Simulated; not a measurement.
# C3H7NZn: a spread of methods and bases

How do the results and run time of C3H7NZn respond when the settings are drawn wide?

Program: an electronic-structure code, Gaussian basis. Level of theory: the settings change from run to run. These are calculated values, not measurements.

**1. The geometry**

The geometry comes from an earlier relaxation with PBE0-D4 in a triple-zeta def2 set; it is a stationary point, not always the lowest conformer.

SMILES `C=C[NH][Zn][CH3]`, 12 atoms, charge 0, spin multiplicity 1.

Atoms are counted from 1 here; the program's logs count them from 0.

Bond lengths: C1–C2 1.338 Å, C1–H6 1.080 Å, C1–H7 1.087 Å, C2–N3 1.373 Å, C2–H8 1.090 Å, N3–Zn4 1.837 Å, N3–H9 1.006 Å, Zn4–C5 1.924 Å, C5–H10 1.092 Å, C5–H11 1.092 Å, C5–H12 1.092 Å. Angles: C2–C1–H6 120.6°, C2–C1–H7 122.2°, H6–C1–H7 117.2°, C1–C2–N3 127.0°, C1–C2–H8 118.0°, N3–C2–H8 114.9°, C2–N3–Zn4 125.2°, C2–N3–H9 113.3°, Zn4–N3–H9 121.5°, N3–Zn4–C5 178.8°, Zn4–C5–H10 110.9°, Zn4–C5–H11 110.9°, Zn4–C5–H12 110.5°, H10–C5–H11 108.2°, H10–C5–H12 108.1°, H11–C5–H12 108.3°.

As a file:

```csv
atom,x (Å),y (Å),z (Å)
C1,-1.9599,-0.0266,1.0983
C2,-0.9066,-0.6342,1.6572
N3,0.3634,-0.7260,1.1435
Zn4,0.9117,-0.0176,-0.4602
C5,1.5220,0.7122,-2.1320
H6,-2.9180,-0.0174,1.5972
H7,-1.8966,0.4743,0.1351
H8,-1.0467,-1.1153,2.6247
H9,0.9971,-1.2318,1.7384
H10,2.6134,0.7413,-2.1686
H11,1.1687,0.1098,-2.9714
H12,1.1517,1.7314,-2.2621
```

**2. PBE0/def2-TZVPD**

Set apart from the defaults: D3(BJ) with three-body dispersion, relativity set to none.

File in.yaml:

```yaml
crystal:
  periodic: [false, false, false]
  atoms:
    - {symbol: C, position_ang: [-1.959924, -0.026608, 1.098269]}
    - {symbol: C, position_ang: [-0.906580, -0.634174, 1.657199]}
    - {symbol: N, position_ang: [0.363371, -0.725972, 1.143534]}
    - {symbol: Zn, position_ang: [0.911653, -0.017650, -0.460215]}
    - {symbol: C, position_ang: [1.522041, 0.712154, -2.131956]}
    - {symbol: H, position_ang: [-2.918006, -0.017382, 1.597166]}
    - {symbol: H, position_ang: [-1.896631, 0.474300, 0.135079]}
    - {symbol: H, position_ang: [-1.046697, -1.115345, 2.624720]}
    - {symbol: H, position_ang: [0.997052, -1.231833, 1.738387]}
    - {symbol: H, position_ang: [2.613354, 0.741276, -2.168647]}
    - {symbol: H, position_ang: [1.168652, 0.109813, -2.971429]}
    - {symbol: H, position_ang: [1.151718, 1.731432, -2.262107]}
basis:
  gaussian: {orbitals: def2-TZVPD}
hamiltonian: {xc: {name: PBE0}, dispersion: d3bjatm, pseudopotentials: {relativity: none}}
output: {forces: true}
```

On the command line:

```sh
> dft run in.yaml --threads 4 --pin off --events-out ev --progress --plain --max-ram 10444MiB
```

The program printed (excerpt; [...] marks lines left out):

```text
Functional definition: PBE0
  name "PBE0"
  cite "Adamo & Barone, J. Chem. Phys. 110, 6158 (1999) doi:10.1063/1.478522"
  cite "Perdew, Burke & Ernzerhof, Phys. Rev. Lett. 77, 3865 (1996) doi:10.1103/PhysRevLett.77.3865"
  parent pbe
[...]
1595 factors; their error is unknown
[...]
mean field -53123.96560366 eV, -1952.2697272172 hartree, gradient 2.3e-5 eV, S^2 0.000000; 0 other end points of the search recorded, 0 dependent functions left out
[...]
reference -53123.96564731 eV, -1952.2697288213 hartree; 31, 31 occupied and 231, 231 virtual orbitals, 1595 factors
Total energy: -53124.16377332 eV, -1952.2770098181 hartree
Atom 0 at    -1.959924    -0.026608     1.098269 Å, force    -0.004710     0.009022    -0.015129 eV/Å
Atom 1 at    -0.906580    -0.634174     1.657199 Å, force     0.006343    -0.011932     0.018958 eV/Å
Atom 2 at     0.363371    -0.725972     1.143534 Å, force    -0.029807    -0.002061     0.019581 eV/Å
Atom 3 at     0.911653    -0.017650    -0.460215 Å, force     0.007727     0.007052    -0.017336 eV/Å
Atom 4 at     1.522041     0.712154    -2.131956 Å, force    -0.002649    -0.002977     0.007809 eV/Å
Atom 5 at    -2.918006    -0.017382     1.597166 Å, force    -0.002413    -0.001188     0.004233 eV/Å
Atom 6 at    -1.896631     0.474300     0.135079 Å, force     0.002100     0.002049    -0.005144 eV/Å
Atom 7 at    -1.046697    -1.115345     2.624720 Å, force     0.000572     0.001364    -0.003559 eV/Å
Atom 8 at     0.997052    -1.231833     1.738387 Å, force     0.020106    -0.005121    -0.000494 eV/Å
Atom 9 at     2.613354     0.741276    -2.168647 Å, force     0.001808     0.001529    -0.004042 eV/Å
Atom 10 at     1.168652     0.109813    -2.971429 Å, force     0.000209     0.000978    -0.002563 eV/Å
Atom 11 at     1.151718     1.731432    -2.262107 Å, force     0.000714     0.001285    -0.002317 eV/Å
Dipole moment:     0.408287    -0.081457    -0.067772 e Å
```

Run time: 3.2 s. Hardware: 4 threads of Intel Xeon 6975P-C, shared host; peak memory 0.86 GiB.

Largest force 0.036 eV/Å, dipole 2.03 D.

**3. CAM-B3LYP/STO-3G**

Set apart from the defaults: atoms shaken by 0.15 Å, a point charge of 2.00 e beside it, high accuracy.

File in.yaml:

```yaml
crystal:
  periodic: [false, false, false]
  atoms:
    - {symbol: C, position_ang: [-2.152209, -0.223126, 1.569381]}
    - {symbol: C, position_ang: [-0.835963, -0.547009, 1.954881]}
    - {symbol: N, position_ang: [0.201043, -0.825987, 1.413076]}
    - {symbol: Zn, position_ang: [0.699507, 0.117086, -0.566462]}
    - {symbol: C, position_ang: [1.592163, 0.448276, -2.228406]}
    - {symbol: H, position_ang: [-3.099117, -0.027385, 1.766406]}
    - {symbol: H, position_ang: [-1.967186, 0.625865, 0.068137]}
    - {symbol: H, position_ang: [-1.078009, -0.784705, 2.744941]}
    - {symbol: H, position_ang: [1.095417, -1.182695, 1.695228]}
    - {symbol: H, position_ang: [2.645096, 0.601285, -1.909102]}
    - {symbol: H, position_ang: [0.930250, -0.013231, -3.090238]}
    - {symbol: H, position_ang: [1.143982, 1.706082, -2.155349]}
basis:
  gaussian: {orbitals: STO-3G, point_charges: [{charge: 2.00, position_ang: [5.946, -0.227, -0.722]}]}
hamiltonian: {xc: {name: CAM-B3LYP}}
accuracy: high
```

The command is unchanged.

The program printed (excerpt; [...] marks lines left out):

```text
Functional definition: CAM-B3LYP
  name "CAM-B3LYP"
  cite "Yanai, Tew & Handy, Chem. Phys. Lett. 393, 51 (2004) doi:10.1016/j.cplett.2004.06.011"
  cite "Iikura, Tsuneda, Yanai & Hirao, J. Chem. Phys. 115, 3540 (2001) doi:10.1063/1.1383587"
  cite "Becke, Phys. Rev. A 38, 3098 (1988) doi:10.1103/PhysRevA.38.3098"
  cite "Lee, Yang & Parr, Phys. Rev. B 37, 785 (1988) doi:10.1103/PhysRevB.37.785"
  cite "Vosko, Wilk & Nusair, Can. J. Phys. 58, 1200 (1980) doi:10.1139/p80-159"
[...]
  # Exact exchange under (alpha + beta erf(omega r))/r, Becke's under what is left of 1/r.
[...]
817 factors; integrals over basis functions are off by at most 6.6e-9 eV
310 factors; integrals over basis functions are off by at most 2.7e-9 eV
[...]
mean field -52495.34676565 eV, -1929.1684110135 hartree, gradient 2.0e-8 eV, S^2 0.000000; 6 other end points of the search recorded, 0 dependent functions left out
reference -52495.34678544 eV, -1929.1684117408 hartree; 31, 31 occupied and 14, 14 virtual orbitals, 817 factors
Total energy: -52495.34678544 eV, -1929.1684117408 hartree
```

Wall time 9.5 s (4 threads of Intel Xeon 6975P-C, shared host).

**4. wB97M-V/def2-TZVP**

File in.yaml:

```yaml
crystal:
  periodic: [false, false, false]
  atoms:
    - {symbol: C, position_ang: [-1.959924, -0.026608, 1.098269]}
    - {symbol: C, position_ang: [-0.906580, -0.634174, 1.657199]}
    - {symbol: N, position_ang: [0.363371, -0.725972, 1.143534]}
    - {symbol: Zn, position_ang: [0.911653, -0.017650, -0.460215]}
    - {symbol: C, position_ang: [1.522041, 0.712154, -2.131956]}
    - {symbol: H, position_ang: [-2.918006, -0.017382, 1.597166]}
    - {symbol: H, position_ang: [-1.896631, 0.474300, 0.135079]}
    - {symbol: H, position_ang: [-1.046697, -1.115345, 2.624720]}
    - {symbol: H, position_ang: [0.997052, -1.231833, 1.738387]}
    - {symbol: H, position_ang: [2.613354, 0.741276, -2.168647]}
    - {symbol: H, position_ang: [1.168652, 0.109813, -2.971429]}
    - {symbol: H, position_ang: [1.151718, 1.731432, -2.262107]}
basis:
  gaussian: {orbitals: def2-TZVP}
hamiltonian: {xc: {name: wB97M-V}}
output: {forces: true}
```

Launched as before.

The program printed (excerpt; [...] marks lines left out):

```text
Functional definition: wB97M-V
  name "wB97M-V"
  cite "Mardirossian & Head-Gordon, J. Chem. Phys. 144, 214110 (2016) doi:10.1063/1.4952647"
  cite "Becke, J. Chem. Phys. 107, 8554 (1997) doi:10.1063/1.475007"
  cite "Vydrov & Van Voorhis, J. Chem. Phys. 133, 244103 (2010) doi:10.1063/1.3521275"
  # Of w^i u^j: cxij and so on, Table III.
[...]
  gx(w, u) = 1 - cx + cx01*u + cx10*w
  gss(w, u) = css00 + css04*u^4 + css10*w + css20*w^2 + css43*w^4*u^3
  gos(w, u) = cos00 + cos10*w + (cos20 + cos21*u)*w^2 + (cos60 + cos61*u)*w^6
[...]
      + integral(e_c_pw_mod_opposite_spin*gos(b97_w_opposite, b97_u_opposite)) + vv10(b, c)
1500 factors; their error is unknown
371 factors; integrals over basis functions are off by at most 1.3e-5 eV
[...]
Atom 2 at     0.363371    -0.725972     1.143534 Å, force     0.244175    -0.029865    -0.076644 eV/Å
Atom 3 at     0.911653    -0.017650    -0.460215 Å, force    -0.005647     0.020690    -0.035254 eV/Å
Atom 4 at     1.522041     0.712154    -2.131956 Å, force     0.010269     0.012817    -0.030165 eV/Å
Atom 5 at    -2.918006    -0.017382     1.597166 Å, force     0.048226    -0.003100    -0.019382 eV/Å
Atom 6 at    -1.896631     0.474300     0.135079 Å, force     0.018738    -0.021921     0.030167 eV/Å
Atom 7 at    -1.046697    -1.115345     2.624720 Å, force    -0.000461     0.028760    -0.053800 eV/Å
Atom 8 at     0.997052    -1.231833     1.738387 Å, force    -0.015153     0.001415     0.006008 eV/Å
Atom 9 at     2.613354     0.741276    -2.168647 Å, force    -0.059864     0.005691    -0.015067 eV/Å
Atom 10 at     1.168652     0.109813    -2.971429 Å, force     0.028096     0.044972     0.034449 eV/Å
Atom 11 at     1.151718     1.731432    -2.262107 Å, force     0.029179    -0.054310    -0.009928 eV/Å
Dipole moment:     0.409514    -0.095155    -0.043002 e Å
```

It took 5.5 s on 4 threads of Intel Xeon 6975P-C, shared host; peak memory 0.83 GiB.

Largest force 0.371 eV/Å, dipole 2.03 D.

**5. SPW92/aug-cc-pVDZ**

Options: density fitting with def2-universal-jkfit.

in.yaml: that of step 4 with these lines changed.

```diff
@@ -16,4 +16,3 @@
 basis:
-  gaussian: {orbitals: def2-TZVP}
-hamiltonian: {xc: {name: wB97M-V}}
-output: {forces: true}
+  gaussian: {orbitals: aug-cc-pVDZ, fitting: {mean_field: def2-universal-jkfit}}
+hamiltonian: {xc: {name: SPW92}}
```

The command is unchanged.

The program printed:

```text
Functional definition: SPW92
  name "SPW92"
  cite "Dirac, Proc. Camb. Phil. Soc. 26, 376 (1930) doi:10.1017/S0305004100016108"
  cite "Slater, Phys. Rev. 81, 385 (1951) doi:10.1103/PhysRev.81.385"
  cite "Perdew & Wang, Phys. Rev. B 45, 13244 (1992) doi:10.1103/PhysRevB.45.13244"
  exchange = slater_x
  correlation = pw_c
692 factors; integrals over basis functions are off by at most 2.6e-1 eV
mean field evaluation 1: about -52983.6951 eV, gradient 1.3e2 eV
mean field evaluation 2: about -52855.2293 eV, gradient 2.7e2 eV
mean field evaluation 4: about -53012.2789 eV, gradient 3.4e1 eV
mean field evaluation 8: about -53014.8384 eV, gradient 6.1e-1 eV
mean field evaluation 16: about -53014.8368 eV, gradient 2.4e-4 eV
mean field -53014.83677590 eV, -1948.2593167672 hartree, gradient 3.3e-5 eV, S^2 0.000000; 0 other end points of the search recorded, 0 dependent functions left out
reference -53014.83688345 eV, -1948.2593207199 hartree; 31, 31 occupied and 183, 183 virtual orbitals, 692 factors
Total energy: -53014.83688345 eV, -1948.2593207199 hartree
```

Wall time 0.75 s (4 threads of Intel Xeon 6975P-C, shared host).

[end of part 1 of 2]
